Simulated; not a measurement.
RbNdSe2: equation of state with PBE

Crystal: RbNdSe2.

```
Nd Rb Se
1.0
     2.16155    1.24797    7.89000
    -2.16155    1.24797    7.89000
     0.00000   -2.49594    7.89000
Nd Rb Se
1 1 2
Cartesian
  0.0000 0.0000 11.8350
  0.0000 0.0000 0.0000
  0.0000 0.0000 18.1355
  0.0000 0.0000 5.5345
```

```yaml
Program: an electronic-structure code
Task: equation of state
Functional: PBE
Potentials_or_basis: built-in PAW
Cutoff: 420 eV
Density_cutoff: 1680 eV
k_mesh: 7 × 7 × 7
Occupations: fermi-dirac, width 0.05 eV
Spin: collinear spin, ferromagnetic start
Starting_moments: "[3.0, 0.0, 0.0, 0.0] μB"
```

```yaml
Equilibrium_volume: 33.03 Å³/atom
Bulk_modulus_at_fixed_shape_and_positions: 38 GPa
Pressure_derivative_of_the_bulk_modulus: 4.4
```

Energy against volume, from the lowest point:
```csv
volume (Å³/atom),energy (meV/atom)
30.010,39.20
30.649,23.45
31.287,12.07
31.926,4.62
32.564,0.71
33.203,0.00
33.841,2.16
```

All runs of the series together: 4.1 min on 2 threads of Arm Neoverse V1 (shared host).

Caveat: the cell was scaled at fixed shape and fractional positions, which overstates the stiffness of a crystal with free parameters, most of all of layers and chains; without U or exact exchange the f levels are misplaced, which can shift volumes. The state reached can hang on the start; a lower one may exist.
